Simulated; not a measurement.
**C: a line through a two-coordinate scan**

How does the energy of C (P6_3/mmc, No. 194; 8 atoms in the cell) vary with amplitude of mode 18 (1194 cm⁻¹), at amplitude of mode 8 (761 cm⁻¹) = 0.000 Å?

A COD entry behind a cell of this session may itself be a prediction, so a difference from it is no test against experiment.

Program: an electronic-structure code. Level of theory: DFT PBE, scalar-relativistic, plane waves, PAW. These are calculated values, not measurements.

9 further runs of the same task are left out: 9 set aside as unsound or not needed. Runs told in other sessions of the task aren't counted.

## (1) Starting point

Symmetry: P6_3/mmc, No. 194, hexagonal system. Conventional cell: a = 2.512 Å, b = 2.512 Å, c = 4.180 Å, α = 90.00°, β = 90.00°, γ = 120.00°. Around C (site symmetry 3m) lie 4 C at 1.54 to 1.57 Å.

Coordinates:

```xyz
4
Lattice="2.5116 0.0000 0.0000 -1.2558 2.1751 0.0000 0.0000 0.0000 4.1803" Properties=species:S:1:pos:R:3 pbc="T T T"
C     0.0000    1.4501    0.2622
C     1.2558    0.7250    2.3524
C     0.0000    1.4501    1.8279
C     1.2558    0.7250    3.9181
```

It is the result of an earlier relaxation at this level (volume 5.71 Å³/atom; gap on the mesh: 3.36 eV).

## (2) Plan of the line

The energy is mapped over two normal modes frozen in (zone-centre modes of the cell shown, which folds in the wave vector (0, 1/2, 0) of the primitive cell).

First coordinate, amplitude of mode 8 (761 cm⁻¹), largest displacement: 11 values from −0.060 Å. Second coordinate, amplitude of mode 18 (1194 cm⁻¹), largest displacement: 11 values from −0.060 Å.

Nothing else is relaxed (the cell and all other modes fixed). Energies count from the relaxed high-symmetry cell. Points are written as (first, second).

The modes come from a phonon run on the reference cell, made beforehand.

The patterns, per unit of each coordinate (Å):

| atom | x1 | y1 | z1 | x2 | y2 | z2 |
| --- | --- | --- | --- | --- | --- | --- |
| C1 | 1.000 | 0.000 | 0.000 | 1.000 | 0.000 | 0.000 |
| C2 | -1.000 | 0.000 | 0.000 | -1.000 | 0.000 | 0.000 |
| C3 | -1.000 | 0.000 | 0.000 | 1.000 | 0.000 | 0.000 |
| C4 | 1.000 | 0.000 | 0.000 | -1.000 | 0.000 | 0.000 |
| C5 | -1.000 | 0.000 | 0.000 | -1.000 | 0.000 | 0.000 |
| C6 | 1.000 | 0.000 | 0.000 | 1.000 | 0.000 | 0.000 |
| C7 | 1.000 | 0.000 | 0.000 | -1.000 | 0.000 | 0.000 |
| C8 | -1.000 | 0.000 | 0.000 | 1.000 | 0.000 | 0.000 |

## (3) Grid point (0.000 Å, −0.060 Å)

input.yaml reads:

```yaml
crystal:
  lattice:
    - [-2.5116408742, 0.0, 0.0]
    - [0.0, 0.0, -4.1802949113]
    - [0.0, -4.3502896045, 0.0]
  atoms:
    - { symbol: C, position: [0.5238887656, 0.9372685928, 0.1666666667] }
    - { symbol: C, position: [-0.0238887656, 0.9372685928, 0.6666666667] }
    - { symbol: C, position: [0.0238887656, 0.4372685928, 0.3333333333] }
    - { symbol: C, position: [0.4761112344, 0.4372685928, 0.8333333333] }
    - { symbol: C, position: [0.4761112344, 0.5627314072, 0.1666666667] }
    - { symbol: C, position: [0.0238887656, 0.5627314072, 0.6666666667] }
    - { symbol: C, position: [-0.0238887656, 0.0627314072, 0.3333333333] }
    - { symbol: C, position: [0.5238887656, 0.0627314072, 0.8333333333] }
basis:
  ecutwfc: 520.0
kpoints:
  mp_grid: { grid: [10, 6, 6] }
hamiltonian:
  xc: pbe
  pseudopotentials: { kind: paw, paw: { folder: soft_1 } }
scf:
  occupations: { method: gaussian, width: 0.05 }
output:
  forces: true
  stress: true
  eigenvalues: true
```

Run with:

```console
dft run input.yaml --threads 2 --pin off --max-ram 4096MiB --backend cpu --events-out ev --progress --plain --runs-dir out
```

The program printed (excerpt; [...] marks lines left out):

```text
Warning: RAYON_NUM_THREADS=2 ignored (pool sized by the plan → 2); use --threads N
[...]
Pseudopotentials: kind: paw
Pseudopotential: C, paw, valence charge 4, recommended cutoff 420 eV (normal), <dir>
Functional definition: PBE
[...]
Crystal: 8 atoms, lattice volume = 45.675 Å³
Basis set: ecut = 520 eV, 1235 PW (Γ), exchange–correlation on 40×64×72 points (8 copies of the dense FFT grid, shifted against one another)
Bands: 24, of which v1, the nominal top of the filled ones, is band 16 counted from 1 (15 counted from 0)
Symmetry: 8 space group operations
Space group: Pnna (ITA 52), of the structure as read, at distance tolerance 3.6e-5 Å
k-points: 96 of 360
[...]
SCF iter   1: F=—  HF=-2007.662173 eV  |F-HF|=—  |Δ(HF+E_count)|=         —  Δρ=1.40e-1  dr2=6.30e0  ethr=3.10e-3  ⟨swp⟩=6.0  Hψ=11023  notcnv=0  defer=3
[...]
SCF iter   6: F=-2005.369312 eV  HF=-2005.369312 eV  |F-HF|=2.23e-9  |Δ(HF+E_count)|=   3.66e-7  Δρ=3.44e-6  dr2=4.63e-9  ethr=3.13e-10  ⟨swp⟩=11.0  Hψ=11876  notcnv=0
[...]
SCF converged after 6 iterations
Free energy (F): -2005.369312 eV
[...]
E sigma→0 (E₀):  -2005.369312 eV
Fermi energy:    15.183758 eV
[...]
--- Forces (eV/Å), atoms counted from 1 ---
  atom   1  C      3.77568402     0.59712781     0.38659729
  atom   2  C     -3.77568402     0.59712781     0.38659729
  atom   3  C      3.77568402    -0.59712781     0.38659729
  atom   4  C     -3.77568402    -0.59712781     0.38659729
  atom   5  C     -3.77568402     0.59712781    -0.38659729
  atom   6  C      3.77568402     0.59712781    -0.38659729
  atom   7  C     -3.77568402    -0.59712781    -0.38659729
  atom   8  C      3.77568402    -0.59712781    -0.38659729
[...]
--- Stress (GPa, compression-positive) ---
        9.115117       0.000000       0.000000
        0.000000       6.064530       0.000000
        0.000000       0.000000       1.595463
  P = ⅓ Tr σ = 5.5917 GPa (55.917 kbar)
--- Band table (eV; the first three rows and the last of 96) ---
  k-point 0: bands = ["-8.2358", "-3.0482", "-2.7789", "-1.1582", "-0.1075", "1.9298", "3.4770", "4.2819", "7.1673", "7.4875", "9.4356", "10.6885", "11.0674", "13.4872", "13.5165", "13.6667", "17.1675", "17.6795", "18.1812", "18.2935", "21.1028", "21.5159", "21.7092"]
[...]
```

Run time: 7.2 s. Hardware: 2 threads of Arm Neoverse N1, shared host; peak memory 0.37 GiB.

That is 0.91 eV from the zero.

## (4) Point (0.000 Å, −0.048 Å)

input.yaml reads:

```yaml
crystal:
  lattice:
    - [-2.5116408742, 0.0, 0.0]
    - [0.0, 0.0, -4.1802949113]
    - [0.0, -4.3502896045, 0.0]
  atoms:
    - { symbol: C, position: [0.5191110124, 0.9372685928, 0.1666666667] }
    - { symbol: C, position: [-0.0191110124, 0.9372685928, 0.6666666667] }
    - { symbol: C, position: [0.0191110124, 0.4372685928, 0.3333333333] }
    - { symbol: C, position: [0.4808889876, 0.4372685928, 0.8333333333] }
    - { symbol: C, position: [0.4808889876, 0.5627314072, 0.1666666667] }
    - { symbol: C, position: [0.0191110124, 0.5627314072, 0.6666666667] }
    - { symbol: C, position: [-0.0191110124, 0.0627314072, 0.3333333333] }
    - { symbol: C, position: [0.5191110124, 0.0627314072, 0.8333333333] }
basis:
  ecutwfc: 520.0
kpoints:
  mp_grid: { grid: [10, 6, 6] }
hamiltonian:
  xc: pbe
  pseudopotentials: { kind: paw, paw: { folder: soft_1 } }
scf:
  occupations: { method: gaussian, width: 0.05 }
output:
  forces: true
  stress: true
  eigenvalues: true
  write_density: true
  write_potential: true
  elf: true
  volumetric_format: npy
```

Run with:

```console
dft run input.yaml --threads 2 --pin off --max-ram 4096MiB --backend cpu --events-out ev --progress --plain --runs-dir out
```

The program printed:

```text
Warning: RAYON_NUM_THREADS=2 ignored (pool sized by the plan → 2); use --threads N
Engine: dft, aarch64-unknown-linux-gnu
Pseudopotentials: kind: paw
Pseudopotential: C, paw, valence charge 4, recommended cutoff 420 eV (normal), <dir>
Functional definition: PBE
  parameter kappa = 0.804
  parameter beta = 0.06672455060314922
  exchange = pbe_x(kappa = kappa, mu = beta*pi^2/3)
  correlation = pbe_c(beta = beta)
Crystal: 8 atoms, lattice volume = 45.675 Å³
Basis set: ecut = 520 eV, 1235 PW (Γ), exchange–correlation on 40×64×72 points (8 copies of the dense FFT grid, shifted against one another)
Bands: 24, of which v1, the nominal top of the filled ones, is band 16 counted from 1 (15 counted from 0)
Symmetry: 8 space group operations
Space group: Pnna (ITA 52), of the structure as read, at distance tolerance 3.6e-5 Å
k-points: 96 of 360
Non-local potential: C, projectors of the file, l = 0: 2, l = 1: 2, l = 2: 1
PAW form: soft (Blöchl's): semilocal exchange-correlation on the pseudo side does not see the compensation charge
PAW one-centre angular grid: C, 110 points (default); XC on 64 Gauss nodes
Initial density: superposition of atomic densities (chi_scale 0.1, normalization cell)
Initial wavefunctions: pseudopotential atomic-orbital guess
Functional: x = pbe(κ = 0.804, μ = 0.2195149727645171), c = pbe(β = 0.06672455060314922)
SCF iter   1: F=—  HF=-2007.952811 eV  |F-HF|=—  |Δ(HF+E_count)|=         —  Δρ=1.39e-1  dr2=6.23e0  ethr=3.10e-3  ⟨swp⟩=6.0  Hψ=10855  notcnv=0  defer=6
preconditioner: auto → none  [insulator: Δε(μ)=4.183 eV  Ē_g=16.852 eV  σ=0.050 eV  W_gap=1.00  n_scr=10 (ndim 8)  ℏωp=31.1 eV  f_vac=0.000  D(μ)=0.00/eV (n_scr^D=0)  ε∞_Penn≈4.4]
SCF iter   2: F=—  HF=-2005.905254 eV  |F-HF|=—  |Δ(HF+E_count)|=    2.05e0  Δρ=5.52e-2  dr2=8.63e-1  ethr=3.10e-3  ⟨swp⟩=2.9  Hψ=5417  notcnv=0  defer=303
SCF iter   3: F=—  HF=-2005.693688 eV  |F-HF|=—  |Δ(HF+E_count)|=   2.12e-1  Δρ=6.07e-3  dr2=5.48e-3  ethr=2.70e-3  ⟨swp⟩=2.8  Hψ=3913  notcnv=0  defer=303
SCF iter   4: F=—  HF=-2005.695627 eV  |F-HF|=—  |Δ(HF+E_count)|=   1.94e-3  Δρ=2.61e-4  dr2=1.11e-5  ethr=1.71e-5  ⟨swp⟩=2.4  Hψ=3444  notcnv=0  defer=303
SCF iter   5: F=—  HF=-2005.695646 eV  |F-HF|=—  |Δ(HF+E_count)|=   1.83e-5  Δρ=3.53e-5  dr2=1.51e-7  ethr=3.46e-8  ⟨swp⟩=2.0  Hψ=3634  notcnv=0  defer=303
SCF iter   6: F=-2005.695646 eV  HF=-2005.695646 eV  |F-HF|=1.83e-9  |Δ(HF+E_count)|=   3.54e-7  Δρ=3.09e-6  dr2=3.76e-9  ethr=3.13e-10  ⟨swp⟩=15.5  Hψ=17427  notcnv=0
SCF 1 converged in 6 iterations: F = -2005.695646 eV  dr2 = 3.76e-9
SCF converged after 6 iterations
Free energy (F): -2005.695646 eV
Harris-Foulkes:  -2005.695646 eV  (|F-HF|=1.83e-9)
Internal energy: -2005.695646 eV  (E = F + TS)
E sigma→0 (E₀):  -2005.695646 eV
Fermi energy:    15.194128 eV
--- Per-component energies (eV) ---
  E_band       = 136.535353
  E_kinetic    = 718.237042
  E_local      = -451.124870  (includes V_loc(G=0)·N_el)
  E_nonlocal   = 184.067493
  E_hartree    = 108.925697
  E_xc         = -381.393245
  E_vxc        = -471.000775  (∫ρ·V_xc dr)
  E_paw        = -799.707801  (= ΣΔE_a)
  E_vpaw       = -61.494376  (= ΣTr[D̂ρ^β])
  E_aug_tail   = 0.000012  (compensation charges beyond the density's cutoff)
  E_ewald      = -1384.699974
  E_smearing   = -0.000000  (= −TS)
  E_closure    = -0.000000  (closes the sum)
  Σ components = -2005.695646   (vs F -2005.695646, Δ=0.00e0)
--- Forces (eV/Å), atoms counted from 1 ---
  atom   1  C      3.02249225     0.38040654     0.24590929
  atom   2  C     -3.02249225     0.38040654     0.24590929
  atom   3  C      3.02249225    -0.38040654     0.24590929
  atom   4  C     -3.02249225    -0.38040654     0.24590929
  atom   5  C     -3.02249225     0.38040654    -0.24590929
  atom   6  C      3.02249225     0.38040654    -0.24590929
  atom   7  C     -3.02249225    -0.38040654    -0.24590929
  atom   8  C      3.02249225    -0.38040654    -0.24590929
  max |Σ_I F_I| component: 4.44e-16 eV/Å
--- Stress (GPa, compression-positive) ---
        5.833411       0.000000       0.000000
        0.000000       3.869225       0.000000
        0.000000       0.000000       1.006954
  P = ⅓ Tr σ = 3.5699 GPa (35.699 kbar)
--- Band table (eV; the first three rows and the last of 96) ---
  k-point 0: bands = ["-8.2206", "-3.0189", "-2.7329", "-1.1526", "-0.1072", "2.0194", "3.4982", "4.2892", "7.1371", "7.5306", "9.6466", "10.6021", "10.9668", "13.3328", "13.5130", "13.6105", "17.4356", "17.9304", "18.3625", "18.3972", "21.2477", "21.6107", "21.6682", "22.3688"]
  k-point 1: bands = ["-8.0491", "-4.1103", "-2.5788", "0.0529", "0.1626", "0.9806", "3.7236", "4.7681", "7.2887", "8.2191", "9.2373", "10.2530", "10.6129", "12.7843", "13.1264", "13.3278", "17.5525", "18.3070", "18.4344", "18.6475", "21.6500", "21.7966", "21.9099", "22.1718"]
  k-point 2: bands = ["-7.5363", "-5.5271", "-2.1182", "-0.3084", "0.5215", "1.7329", "3.2719", "6.7082", "7.4815", "7.7199", "9.4715", "9.4875", "10.5954", "11.0978", "12.6138", "12.7162", "17.8245", "18.3695", "19.0240", "19.0894", "21.6619", "21.7770", "22.6047", "22.9946"]
  k-point 95: bands = ["-1.6779", "-1.6779", "-1.4739", "-1.4739", "0.3624", "0.3624", "0.8728", "0.8728", "8.2282", "8.2282", "8.2724", "8.2724", "8.7501", "8.7501", "8.9393", "8.9393", "19.0531", "19.0531", "19.1028", "19.1028", "19.8010", "19.8010", "20.7380", "20.7380"]
```

Run time: 10 s. Hardware: 2 threads of Arm Neoverse N1, shared host; peak memory 0.38 GiB.

Density in a lattice plane of the grid's cell (edges 4.18 and 4.35 Å, at 0.019 of the third edge), which holds C.

Ten even steps from ' ' (0.07 e/Å³) to '@' (1.80 e/Å³):
```
                                                
......              ..........              ....
--::....          ..::::----::::..........::::--
++==--....      ..::--==++**++==----------==++**
%%**==::..      ..::==**%%%%%%##**++++++**##%%%%
@@##==::..      ..::++##@@@@%%@@@@%%##%%%%@@%%%%
@@##++::..      ..::++##@@@@%%@@@@%%%%%%@@@@%%%%
@@##==::..      ..::++##@@@@@@%%##******##%%@@@@
@@##++--::........--++##@@@@%%**++==--==++**%%@@
%%##**==--::::::--==**##%%##**==--::::::--==**##
@@@@%%**++==--==++**%%@@@@##++--........::--++##
@@@@@@%%##******##%%@@@@@@##++::..      ..::==##
@@%%%%@@@@%%%%%%@@@@%%@@@@##++::..      ..::++##
@@%%%%@@%%%%##%%@@@@%%@@@@##++::..      ..::==##
%%%%%%##**++++++**##%%%%%%**==::..      ..::==**
++**++==----------==++**++==--::..      ....--==
----::::..........::::----::::..          ....::
......              ..........              ....
                                                
                                                
```
Columns run along the first of these edges and rows up along the second, over one cell in 24 and 20 even steps from the bottom left corner. Atoms in the plane (fractional): C at (0.94, 0.67), C at (0.44, 0.33), C at (0.56, 0.67), C at (0.06, 0.33).

ELF in the same plane.

Values, 12 rows by 12 columns:
```
0.19 0.13 0.06 0.03 0.06 0.14 0.20 0.16 0.09 0.06 0.09 0.16
0.58 0.42 0.15 0.05 0.15 0.44 0.58 0.51 0.43 0.43 0.44 0.51
0.53 0.58 0.22 0.05 0.22 0.58 0.51 0.34 0.66 0.82 0.65 0.35
0.20 0.51 0.23 0.05 0.22 0.51 0.20 0.05 0.68 0.92 0.65 0.07
0.67 0.69 0.30 0.08 0.29 0.69 0.65 0.44 0.68 0.82 0.67 0.45
0.93 0.83 0.53 0.37 0.53 0.84 0.93 0.84 0.53 0.37 0.53 0.83
0.67 0.45 0.67 0.82 0.68 0.44 0.65 0.69 0.29 0.08 0.30 0.69
0.20 0.07 0.65 0.92 0.68 0.05 0.20 0.51 0.22 0.05 0.23 0.51
0.53 0.35 0.65 0.82 0.66 0.34 0.51 0.58 0.22 0.05 0.22 0.58
0.58 0.51 0.44 0.43 0.43 0.51 0.58 0.44 0.15 0.05 0.15 0.42
0.19 0.16 0.09 0.06 0.09 0.16 0.20 0.14 0.06 0.03 0.06 0.13
0.04 0.04 0.02 0.02 0.02 0.04 0.05 0.04 0.02 0.02 0.02 0.04
```
Columns run along the first of these edges and rows up along the second, over one cell in 12 and 12 even steps from the bottom left corner. Atoms in the plane (fractional): C at (0.94, 0.67), C at (0.44, 0.33), C at (0.56, 0.67), C at (0.06, 0.33).

Both are smooth fields of the valence electrons: close to the nuclei they are not physical.

Maxima of ELF outside the ion cores: 0.94 on the C–C line, 0.7 Å from C.

That is 0.58 eV from the zero.

## (5) Point (0.000 Å, −0.036 Å)

input.yaml reads:

```yaml
crystal:
  lattice:
    - [-2.5116408742, 0.0, 0.0]
    - [0.0, 0.0, -4.1802949113]
    - [0.0, -4.3502896045, 0.0]
  atoms:
    - { symbol: C, position: [0.5143332593, 0.9372685928, 0.1666666667] }
    - { symbol: C, position: [-0.0143332593, 0.9372685928, 0.6666666667] }
    - { symbol: C, position: [0.0143332593, 0.4372685928, 0.3333333333] }
    - { symbol: C, position: [0.4856667407, 0.4372685928, 0.8333333333] }
    - { symbol: C, position: [0.4856667407, 0.5627314072, 0.1666666667] }
    - { symbol: C, position: [0.0143332593, 0.5627314072, 0.6666666667] }
    - { symbol: C, position: [-0.0143332593, 0.0627314072, 0.3333333333] }
    - { symbol: C, position: [0.5143332593, 0.0627314072, 0.8333333333] }
basis:
  ecutwfc: 520.0
kpoints:
  mp_grid: { grid: [10, 6, 6] }
hamiltonian:
  xc: pbe
  pseudopotentials: { kind: paw, paw: { folder: soft_1 } }
scf:
  occupations: { method: gaussian, width: 0.05 }
output:
  forces: true
  stress: true
  eigenvalues: true
```

Run with:

```console
dft run input.yaml --threads 2 --pin off --max-ram 4096MiB --backend cpu --events-out ev --progress --plain --runs-dir out
```

The program printed (excerpt; [...] marks lines left out):

```text
Warning: RAYON_NUM_THREADS=2 ignored (pool sized by the plan → 2); use --threads N
[...]
Pseudopotentials: kind: paw
Pseudopotential: C, paw, valence charge 4, recommended cutoff 420 eV (normal), <dir>
Functional definition: PBE
[...]
Crystal: 8 atoms, lattice volume = 45.675 Å³
Basis set: ecut = 520 eV, 1235 PW (Γ), exchange–correlation on 40×64×72 points (8 copies of the dense FFT grid, shifted against one another)
Bands: 24, of which v1, the nominal top of the filled ones, is band 16 counted from 1 (15 counted from 0)
Symmetry: 8 space group operations
Space group: Pnna (ITA 52), of the structure as read, at distance tolerance 3.6e-5 Å
k-points: 96 of 360
[...]
SCF iter   1: F=—  HF=-2008.179980 eV  |F-HF|=—  |Δ(HF+E_count)|=         —  Δρ=1.38e-1  dr2=6.17e0  ethr=3.10e-3  ⟨swp⟩=5.9  Hψ=10671  notcnv=0  defer=7
[...]
SCF iter   6: F=-2005.949590 eV  HF=-2005.949590 eV  |F-HF|=1.33e-9  |Δ(HF+E_count)|=   3.31e-7  Δρ=2.67e-6  dr2=2.79e-9  ethr=3.13e-10  ⟨swp⟩=10.9  Hψ=11760  notcnv=0
[...]
SCF converged after 6 iterations
Free energy (F): -2005.949590 eV
[...]
E sigma→0 (E₀):  -2005.949590 eV
Fermi energy:    15.203228 eV
[...]
--- Forces (eV/Å), atoms counted from 1 ---
  atom   1  C      2.26772241     0.21319190     0.13741217
  atom   2  C     -2.26772241     0.21319190     0.13741217
  atom   3  C      2.26772241    -0.21319190     0.13741217
  atom   4  C     -2.26772241    -0.21319190     0.13741217
  atom   5  C     -2.26772241     0.21319190    -0.13741217
  atom   6  C      2.26772241     0.21319190    -0.13741217
  atom   7  C     -2.26772241    -0.21319190    -0.13741217
  atom   8  C      2.26772241    -0.21319190    -0.13741217
[...]
--- Stress (GPa, compression-positive) ---
        3.278556       0.000000       0.000000
        0.000000       2.167500       0.000000
        0.000000       0.000000       0.559514
  P = ⅓ Tr σ = 2.0019 GPa (20.019 kbar)
--- Band table (eV; the first three rows and the last of 96) ---
[... band rows left out ...]
[...]
```

Wall time 7.2 s (2 threads of Arm Neoverse N1, shared host); peak memory 0.37 GiB.

Energy on the map's scale: 0.33 eV.

## (6) Grid point (0.000 Å, −0.024 Å)

input.yaml reads:

```yaml
crystal:
  lattice:
    - [-2.5116408742, 0.0, 0.0]
    - [0.0, 0.0, -4.1802949113]
    - [0.0, -4.3502896045, 0.0]
  atoms:
    - { symbol: C, position: [0.5095555062, 0.9372685928, 0.1666666667] }
    - { symbol: C, position: [-0.0095555062, 0.9372685928, 0.6666666667] }
    - { symbol: C, position: [0.0095555062, 0.4372685928, 0.3333333333] }
    - { symbol: C, position: [0.4904444938, 0.4372685928, 0.8333333333] }
    - { symbol: C, position: [0.4904444938, 0.5627314072, 0.1666666667] }
    - { symbol: C, position: [0.0095555062, 0.5627314072, 0.6666666667] }
    - { symbol: C, position: [-0.0095555062, 0.0627314072, 0.3333333333] }
    - { symbol: C, position: [0.5095555062, 0.0627314072, 0.8333333333] }
basis:
  ecutwfc: 520.0
kpoints:
  mp_grid: { grid: [10, 6, 6] }
hamiltonian:
  xc: pbe
  pseudopotentials: { kind: paw, paw: { folder: soft_1 } }
scf:
  occupations: { method: gaussian, width: 0.05 }
output:
  forces: true
  stress: true
  eigenvalues: true
```

Run with:

```console
dft run input.yaml --threads 2 --pin off --max-ram 4096MiB --backend cpu --events-out ev --progress --plain --runs-dir out
```

The program printed (excerpt; [...] marks lines left out):

```text
Warning: RAYON_NUM_THREADS=2 ignored (pool sized by the plan → 2); use --threads N
[...]
Pseudopotentials: kind: paw
Pseudopotential: C, paw, valence charge 4, recommended cutoff 420 eV (normal), <dir>
Functional definition: PBE
[...]
Crystal: 8 atoms, lattice volume = 45.675 Å³
Basis set: ecut = 520 eV, 1235 PW (Γ), exchange–correlation on 40×64×72 points (8 copies of the dense FFT grid, shifted against one another)
Bands: 24, of which v1, the nominal top of the filled ones, is band 16 counted from 1 (15 counted from 0)
Symmetry: 8 space group operations
Space group: Pnna (ITA 52), of the structure as read, at distance tolerance 3.6e-5 Å
k-points: 96 of 360
[...]
SCF iter   1: F=—  HF=-2008.342372 eV  |F-HF|=—  |Δ(HF+E_count)|=         —  Δρ=1.37e-1  dr2=6.13e0  ethr=3.10e-3  ⟨swp⟩=5.8  Hψ=10667  notcnv=0  defer=7
[...]
SCF iter   6: F=-2006.131030 eV  HF=-2006.131030 eV  |F-HF|=6.86e-10  |Δ(HF+E_count)|=   3.07e-7  Δρ=2.11e-6  dr2=1.70e-9  ethr=3.13e-10  ⟨swp⟩=10.9  Hψ=11697  notcnv=0
[...]
SCF converged after 6 iterations
Free energy (F): -2006.131030 eV
[...]
E sigma→0 (E₀):  -2006.131030 eV
Fermi energy:    15.210339 eV
[...]
--- Forces (eV/Å), atoms counted from 1 ---
  atom   1  C      1.51212479     0.09448670     0.06041281
  atom   2  C     -1.51212479     0.09448670     0.06041281
  atom   3  C      1.51212479    -0.09448670     0.06041281
  atom   4  C     -1.51212479    -0.09448670     0.06041281
  atom   5  C     -1.51212479     0.09448670    -0.06041281
  atom   6  C      1.51212479     0.09448670    -0.06041281
  atom   7  C     -1.51212479    -0.09448670    -0.06041281
  atom   8  C      1.51212479    -0.09448670    -0.06041281
[...]
--- Stress (GPa, compression-positive) ---
        1.452256       0.000000       0.000000
        0.000000       0.955096       0.000000
        0.000000       0.000000       0.245659
  P = ⅓ Tr σ = 0.8843 GPa (8.843 kbar)
--- Band table (eV; the first three rows and the last of 96) ---
[... band rows left out ...]
[...]
```

Wall time 7.4 s (2 threads of Arm Neoverse N1, shared host); peak memory 0.37 GiB.

On the map this point reads 0.15 eV.

(Part 1 of 2 ends here.)
